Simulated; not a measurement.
# GeH3O (doublet): wB97M-V, B2PLYP, RPA-PBE over vertical spin and charge gaps and displaced geometries, cc-pVDZ

How well do these functionals follow the top wave-function level for GeH3O (doublet) over vertical spin and charge gaps and displaced geometries?

Program: an electronic-structure code, Gaussian basis. Level of theory: cc-pVDZ, all electrons in the functionals, frozen cores in the correlation of double hybrids and RPA. These are calculated values, not measurements.

The runs, in order: wB97M-V, B2PLYP, RPA-PBE, at charge 0, doublet; charge 0, quartet; charge 1, singlet; charge 1, triplet; displaced geometry v1; displaced geometry v2.

16 further runs of the same task are left out: 1 for a known fault of the program, 3 that didn't finish, 12 set aside as unsound or not needed.

**1. What is computed**

The geometry is a PBE0/def2-TZVP stationary point (not a proven minimum). No spin-orbit coupling is included. The filled d shell of Ge may be among the frozen orbitals whatever the setting's name suggests; the logs give the count.

5 atoms, charge 0, spin multiplicity 2.

Atoms are counted from 1 here; the program's logs count them from 0.

Bond lengths: Ge1–O2 1.795 Å, Ge1–H3 1.537 Å, Ge1–H4 1.536 Å, Ge1–H5 1.536 Å. Angles: O2–Ge1–H3 102.4°, O2–Ge1–H4 109.6°, O2–Ge1–H5 109.6°, H3–Ge1–H4 111.6°, H3–Ge1–H5 111.6°, H4–Ge1–H5 111.5°.

No dispersion term is added; wB97M-V holds VV10 nonlocal correlation.

The geometry shown and the zero of energy belong to the point charge 0, doublet. The yardstick, UCCSDT(Q), and other wave-function levels (R restricted, U unrestricted, valence and pair active spaces) come from earlier runs.

**2. wB97M-V, charge 0, doublet**

in.yaml

```yaml
crystal:
  periodic: [false, false, false]
  atoms:
    - {symbol: Ge, position_ang: [0.001596, 0.000000, 0.298312]}
    - {symbol: O, position_ang: [-0.015648, -0.000001, -1.496535]}
    - {symbol: H, position_ang: [1.506240, 0.000114, 0.613871]}
    - {symbol: H, position_ang: [-0.686530, 1.270175, 0.821236]}
    - {symbol: H, position_ang: [-0.686338, -1.270279, 0.821236]}
basis:
  gaussian: {orbitals: cc-pVDZ}
magnetization: {spin_polarized: true, initial_magnetization: 1}
hamiltonian: {xc: {name: wB97M-V}}
output: {orbitals: {seedname: orbitals}}
```

The run is started by

```
> dft run in.yaml --threads 1 --pin off --events-out ev --progress --plain --max-ram 2393MiB
```

The program printed, cut to the lines that bear on the results:

```text
Functional definition: wB97M-V
  name "wB97M-V"
  cite "Mardirossian & Head-Gordon, J. Chem. Phys. 144, 214110 (2016) doi:10.1063/1.4952647"
  cite "Becke, J. Chem. Phys. 107, 8554 (1997) doi:10.1063/1.475007"
  cite "Vydrov & Van Voorhis, J. Chem. Phys. 133, 244103 (2010) doi:10.1063/1.3521275"
  # Of w^i u^j: cxij and so on, Table III.
[...]
  gx(w, u) = 1 - cx + cx01*u + cx10*w
  gss(w, u) = css00 + css04*u^4 + css10*w + css20*w^2 + css43*w^4*u^3
  gos(w, u) = cos00 + cos10*w + (cos20 + cos21*u)*w^2 + (cos60 + cos61*u)*w^6
[...]
      + integral(e_c_pw_mod_opposite_spin*gos(b97_w_opposite, b97_u_opposite)) + vv10(b, c)
584 factors; integrals over basis functions are off by at most 9.9e-4 eV
167 factors; integrals over basis functions are off by at most 4.1e-6 eV
[...]
mean field -58606.96282773 eV, -2153.7661586930 hartree, gradient 1.8e-6 eV, S^2 0.753714; 1 other end points of the search recorded, 0 dependent functions left out
reference -58606.96286120 eV, -2153.7661599230 hartree; 22, 21 occupied and 34, 35 virtual orbitals, 584 factors
Total energy: -58606.96286120 eV, -2153.7661599230 hartree
```

It took 8.5 s on 1 thread of Intel Xeon 6975P-C, shared host; peak memory 0.26 GiB.

From the report: ⟨S²⟩ of the determinant 0.754 (pure doublet: 0.75).

**3. wB97M-V, charge 0, quartet**

Changes to in.yaml since step 2:

```diff
@@ -10,4 +10,4 @@
   gaussian: {orbitals: cc-pVDZ}
-magnetization: {spin_polarized: true, initial_magnetization: 1}
+magnetization: {spin_polarized: true, initial_magnetization: 3}
 hamiltonian: {xc: {name: wB97M-V}}
-output: {orbitals: {seedname: orbitals}}
+output: {forces: true, orbitals: {seedname: orbitals}}
```

Launched as before.

The program printed, cut to the lines that bear on the results:

```text
Functional definition: wB97M-V
  name "wB97M-V"
  cite "Mardirossian & Head-Gordon, J. Chem. Phys. 144, 214110 (2016) doi:10.1063/1.4952647"
  cite "Becke, J. Chem. Phys. 107, 8554 (1997) doi:10.1063/1.475007"
  cite "Vydrov & Van Voorhis, J. Chem. Phys. 133, 244103 (2010) doi:10.1063/1.3521275"
  # Of w^i u^j: cxij and so on, Table III.
[...]
  gx(w, u) = 1 - cx + cx01*u + cx10*w
  gss(w, u) = css00 + css04*u^4 + css10*w + css20*w^2 + css43*w^4*u^3
  gos(w, u) = cos00 + cos10*w + (cos20 + cos21*u)*w^2 + (cos60 + cos61*u)*w^6
[...]
      + integral(e_c_pw_mod_opposite_spin*gos(b97_w_opposite, b97_u_opposite)) + vv10(b, c)
584 factors; integrals over basis functions are off by at most 9.9e-4 eV
167 factors; integrals over basis functions are off by at most 4.1e-6 eV
[...]
mean field -58600.48769358 eV, -2153.5282019019 hartree, gradient 3.8e-5 eV, S^2 3.761049; 6 other end points of the search recorded, 0 dependent functions left out
[...]
reference -58600.48772850 eV, -2153.5282031851 hartree; 23, 20 occupied and 33, 36 virtual orbitals, 584 factors
Total energy: -58600.48772850 eV, -2153.5282031851 hartree
Atom 0 at     0.001596     0.000000     0.298312 Å, force    -0.545519    -0.000042     6.287133 eV/Å
Atom 1 at    -0.015648    -0.000001    -1.496535 Å, force     0.311172     0.000024    -6.286791 eV/Å
Atom 2 at     1.506240     0.000114     0.613871 Å, force     0.076476     0.000006    -0.255602 eV/Å
Atom 3 at    -0.686530     1.270175     0.821236 Å, force     0.078933     0.021922     0.127630 eV/Å
Atom 4 at    -0.686338    -1.270279     0.821236 Å, force     0.078937    -0.021910     0.127630 eV/Å
Dipole moment:     0.044976     0.000003    -0.191640 e Å
```

It took 7.5 s on 1 thread of Intel Xeon 6975P-C, shared host.

From the report: ⟨S²⟩ of the determinant 3.761 (pure quartet: 3.75).

From charge 0, doublet: +624.8 kJ/mol.

**4. wB97M-V, charge 1, singlet**

Changes to in.yaml since step 3:

```diff
@@ -10,3 +10,4 @@
   gaussian: {orbitals: cc-pVDZ}
-magnetization: {spin_polarized: true, initial_magnetization: 3}
+total_charge: 1
+magnetization: {spin_polarized: true, initial_magnetization: 0}
 hamiltonian: {xc: {name: wB97M-V}}
```

The command is unchanged.

The program printed, cut to the lines that bear on the results:

```text
Functional definition: wB97M-V
  name "wB97M-V"
  cite "Mardirossian & Head-Gordon, J. Chem. Phys. 144, 214110 (2016) doi:10.1063/1.4952647"
  cite "Becke, J. Chem. Phys. 107, 8554 (1997) doi:10.1063/1.475007"
  cite "Vydrov & Van Voorhis, J. Chem. Phys. 133, 244103 (2010) doi:10.1063/1.3521275"
  # Of w^i u^j: cxij and so on, Table III.
[...]
  gx(w, u) = 1 - cx + cx01*u + cx10*w
  gss(w, u) = css00 + css04*u^4 + css10*w + css20*w^2 + css43*w^4*u^3
  gos(w, u) = cos00 + cos10*w + (cos20 + cos21*u)*w^2 + (cos60 + cos61*u)*w^6
[...]
      + integral(e_c_pw_mod_opposite_spin*gos(b97_w_opposite, b97_u_opposite)) + vv10(b, c)
582 factors; integrals over basis functions are off by at most 9.9e-4 eV
167 factors; integrals over basis functions are off by at most 4.1e-6 eV
[...]
mean field -58595.50809766 eV, -2153.3452051271 hartree, gradient 2.0e-8 eV, S^2 1.009379; 6 other end points of the search recorded, 0 dependent functions left out
[...]
reference -58595.50813119 eV, -2153.3452063592 hartree; 21, 21 occupied and 35, 35 virtual orbitals, 582 factors
Total energy: -58595.50813119 eV, -2153.3452063592 hartree
Atom 0 at     0.001596     0.000000     0.298312 Å, force    -0.750792    -0.000057     1.606630 eV/Å
Atom 1 at    -0.015648    -0.000001    -1.496535 Å, force     0.057899     0.000004    -0.620076 eV/Å
Atom 2 at     1.506240     0.000114     0.613871 Å, force     0.647692     0.000049    -0.257845 eV/Å
Atom 3 at    -0.686530     1.270175     0.821236 Å, force     0.022584     0.215955    -0.364354 eV/Å
Atom 4 at    -0.686338    -1.270279     0.821236 Å, force     0.022617    -0.215951    -0.364354 eV/Å
Dipole moment:     0.039444     0.000003     0.243141 e Å
```

Run time: 23 s. Hardware: 1 thread of Intel Xeon 6975P-C, shared host; peak memory 0.26 GiB.

From the report: ⟨S²⟩ of the determinant 1.009 (pure singlet: 0.00). The determinant is far from a pure spin state, so its energy mixes those of several spin states (harmless only where they are near-degenerate, as at dissociation).

From charge 0, doublet: +1105.2 kJ/mol.

**5. wB97M-V, charge 1, triplet**

Changes to in.yaml since step 4:

```diff
@@ -11,4 +11,4 @@
 total_charge: 1
-magnetization: {spin_polarized: true, initial_magnetization: 0}
+magnetization: {spin_polarized: true, initial_magnetization: 2}
 hamiltonian: {xc: {name: wB97M-V}}
-output: {forces: true, orbitals: {seedname: orbitals}}
+output: {orbitals: {seedname: orbitals}}
```

Same command.

The program printed, cut to the lines that bear on the results:

```text
Functional definition: wB97M-V
  name "wB97M-V"
  cite "Mardirossian & Head-Gordon, J. Chem. Phys. 144, 214110 (2016) doi:10.1063/1.4952647"
  cite "Becke, J. Chem. Phys. 107, 8554 (1997) doi:10.1063/1.475007"
  cite "Vydrov & Van Voorhis, J. Chem. Phys. 133, 244103 (2010) doi:10.1063/1.3521275"
  # Of w^i u^j: cxij and so on, Table III.
[...]
  gx(w, u) = 1 - cx + cx01*u + cx10*w
  gss(w, u) = css00 + css04*u^4 + css10*w + css20*w^2 + css43*w^4*u^3
  gos(w, u) = cos00 + cos10*w + (cos20 + cos21*u)*w^2 + (cos60 + cos61*u)*w^6
[...]
      + integral(e_c_pw_mod_opposite_spin*gos(b97_w_opposite, b97_u_opposite)) + vv10(b, c)
582 factors; integrals over basis functions are off by at most 9.9e-4 eV
167 factors; integrals over basis functions are off by at most 4.1e-6 eV
[...]
mean field -58596.18723290 eV, -2153.3701628870 hartree, gradient 4.0e-5 eV, S^2 2.016839; 3 other end points of the search recorded, 0 dependent functions left out
reference -58596.18726648 eV, -2153.3701641209 hartree; 22, 20 occupied and 34, 36 virtual orbitals, 582 factors
Total energy: -58596.18726648 eV, -2153.3701641209 hartree
```

It took 6 s on 1 thread of Intel Xeon 6975P-C, shared host; peak memory 0.25 GiB.

From the report: ⟨S²⟩ of the determinant 2.017 (pure triplet: 2.00).

From charge 0, doublet: +1039.7 kJ/mol.

**6. wB97M-V, displaced geometry v1**

in.yaml

```yaml
crystal:
  periodic: [false, false, false]
  atoms:
    - {symbol: Ge, position_ang: [0.002913, 0.002597, 0.301943]}
    - {symbol: O, position_ang: [-0.015164, -0.013546, -1.504057]}
    - {symbol: H, position_ang: [1.554688, 0.045879, 0.563736]}
    - {symbol: H, position_ang: [-0.740859, 1.253125, 0.800904]}
    - {symbol: H, position_ang: [-0.783051, -1.271149, 0.749414]}
basis:
  gaussian: {orbitals: cc-pVDZ}
magnetization: {spin_polarized: true, initial_magnetization: 1}
hamiltonian: {xc: {name: wB97M-V}}
output: {forces: true, orbitals: {seedname: orbitals}}
```

Same command.

The program printed, cut to the lines that bear on the results:

```text
Functional definition: wB97M-V
  name "wB97M-V"
  cite "Mardirossian & Head-Gordon, J. Chem. Phys. 144, 214110 (2016) doi:10.1063/1.4952647"
  cite "Becke, J. Chem. Phys. 107, 8554 (1997) doi:10.1063/1.475007"
  cite "Vydrov & Van Voorhis, J. Chem. Phys. 133, 244103 (2010) doi:10.1063/1.3521275"
  # Of w^i u^j: cxij and so on, Table III.
[...]
  gx(w, u) = 1 - cx + cx01*u + cx10*w
  gss(w, u) = css00 + css04*u^4 + css10*w + css20*w^2 + css43*w^4*u^3
  gos(w, u) = cos00 + cos10*w + (cos20 + cos21*u)*w^2 + (cos60 + cos61*u)*w^6
[...]
      + integral(e_c_pw_mod_opposite_spin*gos(b97_w_opposite, b97_u_opposite)) + vv10(b, c)
584 factors; integrals over basis functions are off by at most 9.4e-4 eV
167 factors; integrals over basis functions are off by at most 4.4e-6 eV
[...]
mean field -58606.91382749 eV, -2153.7643579672 hartree, gradient 1.7e-7 eV, S^2 0.753659; 2 other end points of the search recorded, 0 dependent functions left out
[...]
reference -58606.91386093 eV, -2153.7643591962 hartree; 22, 21 occupied and 34, 35 virtual orbitals, 584 factors
Total energy: -58606.91386093 eV, -2153.7643591962 hartree
Atom 0 at     0.002913     0.002597     0.301943 Å, force     0.056539    -0.192137     0.099353 eV/Å
Atom 1 at    -0.015164    -0.013546    -1.504057 Å, force     0.031060     0.013736    -0.300058 eV/Å
Atom 2 at     1.554688     0.045879     0.563736 Å, force    -0.694548    -0.118000     0.081364 eV/Å
Atom 3 at    -0.740859     1.253125     0.800904 Å, force     0.153458     0.000648     0.087396 eV/Å
Atom 4 at    -0.783051    -1.271149     0.749414 Å, force     0.453491     0.295754     0.031945 eV/Å
Dipole moment:     0.024862    -0.003386     0.442061 e Å
```

Run time: 14 s. Hardware: 1 thread of Intel Xeon 6975P-C, shared host; peak memory 0.26 GiB.

From the report: ⟨S²⟩ of the determinant 0.754 (pure doublet: 0.75).

From charge 0, doublet: +4.7 kJ/mol.

**7. wB97M-V, displaced geometry v2**

in.yaml

```yaml
crystal:
  periodic: [false, false, false]
  atoms:
    - {symbol: Ge, position_ang: [0.032591, 0.000758, 0.296907]}
    - {symbol: O, position_ang: [-0.149527, 0.009130, -1.486347]}
    - {symbol: H, position_ang: [1.448981, -0.023178, 0.615879]}
    - {symbol: H, position_ang: [-0.660680, 1.191613, 0.841458]}
    - {symbol: H, position_ang: [-0.763547, -1.367974, 0.738575]}
basis:
  gaussian: {orbitals: cc-pVDZ}
magnetization: {spin_polarized: true, initial_magnetization: 1}
hamiltonian: {xc: {name: wB97M-V}}
output: {orbitals: {seedname: orbitals}}
```

Same command.

The program printed, cut to the lines that bear on the results:

```text
Functional definition: wB97M-V
  name "wB97M-V"
  cite "Mardirossian & Head-Gordon, J. Chem. Phys. 144, 214110 (2016) doi:10.1063/1.4952647"
  cite "Becke, J. Chem. Phys. 107, 8554 (1997) doi:10.1063/1.475007"
  cite "Vydrov & Van Voorhis, J. Chem. Phys. 133, 244103 (2010) doi:10.1063/1.3521275"
  # Of w^i u^j: cxij and so on, Table III.
[...]
  gx(w, u) = 1 - cx + cx01*u + cx10*w
  gss(w, u) = css00 + css04*u^4 + css10*w + css20*w^2 + css43*w^4*u^3
  gos(w, u) = cos00 + cos10*w + (cos20 + cos21*u)*w^2 + (cos60 + cos61*u)*w^6
[...]
      + integral(e_c_pw_mod_opposite_spin*gos(b97_w_opposite, b97_u_opposite)) + vv10(b, c)
584 factors; integrals over basis functions are off by at most 1.0e-3 eV
167 factors; integrals over basis functions are off by at most 4.8e-6 eV
[...]
mean field -58606.77736572 eV, -2153.7593430897 hartree, gradient 7.9e-6 eV, S^2 0.754016; 2 other end points of the search recorded, 0 dependent functions left out
reference -58606.77739917 eV, -2153.7593443191 hartree; 22, 21 occupied and 34, 35 virtual orbitals, 584 factors
Total energy: -58606.77739917 eV, -2153.7593443191 hartree
```

Run time: 11 s. Hardware: 1 thread of Intel Xeon 6975P-C, shared host; peak memory 0.26 GiB.

From the report: ⟨S²⟩ of the determinant 0.754 (pure doublet: 0.75).

From charge 0, doublet: +17.9 kJ/mol.

**8. B2PLYP, charge 0, doublet**

in.yaml

```yaml
crystal:
  periodic: [false, false, false]
  atoms:
    - {symbol: Ge, position_ang: [0.001596, 0.000000, 0.298312]}
    - {symbol: O, position_ang: [-0.015648, -0.000001, -1.496535]}
    - {symbol: H, position_ang: [1.506240, 0.000114, 0.613871]}
    - {symbol: H, position_ang: [-0.686530, 1.270175, 0.821236]}
    - {symbol: H, position_ang: [-0.686338, -1.270279, 0.821236]}
basis:
  gaussian: {orbitals: cc-pVDZ}
magnetization: {spin_polarized: true, initial_magnetization: 1}
hamiltonian: {xc: {name: B2PLYP}}
correlation: {electrons: outside_noble_gas}
```

Launched as before.

The program printed, cut to the lines that bear on the results:

```text
Functional definition: B2PLYP
  name "B2PLYP"
  cite "Grimme, J. Chem. Phys. 124, 034108 (2006) doi:10.1063/1.2148954"
  cite "Becke, Phys. Rev. A 38, 3098 (1988) doi:10.1103/PhysRevA.38.3098"
  cite "Lee, Yang & Parr, Phys. Rev. B 37, 785 (1988) doi:10.1103/PhysRevB.37.785"
[...]
584 factors; integrals over basis functions are off by at most 9.9e-4 eV
[...]
mean field -58595.60918979 eV, -2153.3489201945 hartree, gradient 2.8e-8 eV, S^2 0.754622; 2 other end points of the search recorded, 0 dependent functions left out
15 core orbitals not correlated: weight in the atoms' cores, before any rotation towards them, 0.989 or more for the frozen orbitals, at most 0.010 for the correlated occupied ones
reference -58595.60931876 eV, -2153.3489249340 hartree; 7, 6 occupied and 34, 35 virtual orbitals, 584 factors
second order -8.10643291 eV of doubles, -0.00000000 eV of singles
Total energy: -58597.79805565 eV, -2153.4293595309 hartree
```

Run time: 3.5 s. Hardware: 1 thread of Intel Xeon 6975P-C, shared host.

From the report: ⟨S²⟩ of the determinant 0.755 (pure doublet: 0.75).

**9. B2PLYP, charge 0, quartet**

Changes to in.yaml since step 8:

```diff
@@ -10,3 +10,3 @@
   gaussian: {orbitals: cc-pVDZ}
-magnetization: {spin_polarized: true, initial_magnetization: 1}
+magnetization: {spin_polarized: true, initial_magnetization: 3}
 hamiltonian: {xc: {name: B2PLYP}}
```

Launched as before.

The program printed, cut to the lines that bear on the results:

```text
Functional definition: B2PLYP
  name "B2PLYP"
  cite "Grimme, J. Chem. Phys. 124, 034108 (2006) doi:10.1063/1.2148954"
  cite "Becke, Phys. Rev. A 38, 3098 (1988) doi:10.1103/PhysRevA.38.3098"
  cite "Lee, Yang & Parr, Phys. Rev. B 37, 785 (1988) doi:10.1103/PhysRevB.37.785"
[...]
584 factors; integrals over basis functions are off by at most 9.9e-4 eV
[...]
mean field -58589.21106507 eV, -2153.1137934476 hartree, gradient 4.6e-6 eV, S^2 3.761941; 4 other end points of the search recorded, 0 dependent functions left out
15 core orbitals not correlated: weight in the atoms' cores, before any rotation towards them, 0.920 or more for the frozen orbitals, at most 0.078 for the correlated occupied ones
reference -58589.21120079 eV, -2153.1137984354 hartree; 8, 5 occupied and 33, 36 virtual orbitals, 584 factors
second order -7.74465608 eV of doubles, -0.00000000 eV of singles
Total energy: -58591.30225793 eV, -2153.1906433680 hartree
```

Run time: 2 s. Hardware: 1 thread of Intel Xeon 6975P-C, shared host.

From the report: ⟨S²⟩ of the determinant 3.762 (pure quartet: 3.75).

From charge 0, doublet: +626.7 kJ/mol.

**10. B2PLYP, charge 1, singlet**

Changes to in.yaml since step 9:

```diff
@@ -10,3 +10,4 @@
   gaussian: {orbitals: cc-pVDZ}
-magnetization: {spin_polarized: true, initial_magnetization: 3}
+total_charge: 1
+magnetization: {spin_polarized: true, initial_magnetization: 0}
 hamiltonian: {xc: {name: B2PLYP}}
```

The command is unchanged.

The program printed, cut to the lines that bear on the results:

```text
Functional definition: B2PLYP
  name "B2PLYP"
  cite "Grimme, J. Chem. Phys. 124, 034108 (2006) doi:10.1063/1.2148954"
  cite "Becke, Phys. Rev. A 38, 3098 (1988) doi:10.1103/PhysRevA.38.3098"
  cite "Lee, Yang & Parr, Phys. Rev. B 37, 785 (1988) doi:10.1103/PhysRevB.37.785"
[...]
582 factors; integrals over basis functions are off by at most 9.9e-4 eV
[...]
mean field -58584.37228933 eV, -2152.9359717191 hartree, gradient 2.3e-8 eV, S^2 1.016467; 9 other end points of the search recorded, 0 dependent functions left out
15 core orbitals not correlated: weight in the atoms' cores, before any rotation towards them, 0.981 or more for the frozen orbitals, at most 0.018 for the correlated occupied ones
reference -58584.37240940 eV, -2152.9359761316 hartree; 6, 6 occupied and 35, 35 virtual orbitals, 582 factors
second order -7.81139838 eV of doubles, -0.00000000 eV of singles
Total energy: -58586.48148696 eV, -2153.0134833024 hartree
```

Wall time 9 s (1 thread of Intel Xeon 6975P-C, shared host).

From the report: ⟨S²⟩ of the determinant 1.016 (pure singlet: 0.00). The determinant is far from a pure spin state, so its energy mixes those of several spin states (harmless only where they are near-degenerate, as at dissociation).

From charge 0, doublet: +1091.9 kJ/mol.

**11. B2PLYP, charge 1, triplet**

Changes to in.yaml since step 10:

```diff
@@ -11,3 +11,3 @@
 total_charge: 1
-magnetization: {spin_polarized: true, initial_magnetization: 0}
+magnetization: {spin_polarized: true, initial_magnetization: 2}
 hamiltonian: {xc: {name: B2PLYP}}
```

The command is unchanged.

The program printed, cut to the lines that bear on the results:

```text
Functional definition: B2PLYP
  name "B2PLYP"
  cite "Grimme, J. Chem. Phys. 124, 034108 (2006) doi:10.1063/1.2148954"
  cite "Becke, Phys. Rev. A 38, 3098 (1988) doi:10.1103/PhysRevA.38.3098"
  cite "Lee, Yang & Parr, Phys. Rev. B 37, 785 (1988) doi:10.1103/PhysRevB.37.785"
[...]
582 factors; integrals over basis functions are off by at most 9.9e-4 eV
[...]
mean field -58585.08942578 eV, -2152.9623259975 hartree, gradient 1.1e-6 eV, S^2 2.023312; 4 other end points of the search recorded, 0 dependent functions left out
15 core orbitals not correlated: weight in the atoms' cores, before any rotation towards them, 0.950 or more for the frozen orbitals, at most 0.049 for the correlated occupied ones
reference -58585.08954628 eV, -2152.9623304258 hartree; 7, 5 occupied and 34, 36 virtual orbitals, 582 factors
second order -7.39380716 eV of doubles, -0.00000000 eV of singles
Total energy: -58587.08587421 eV, -2153.0356941242 hartree
```

Run time: 2.7 s. Hardware: 1 thread of Intel Xeon 6975P-C, shared host.

From the report: ⟨S²⟩ of the determinant 2.023 (pure triplet: 2.00).

From charge 0, doublet: +1033.6 kJ/mol.

(Continued in part 2 of 2.)
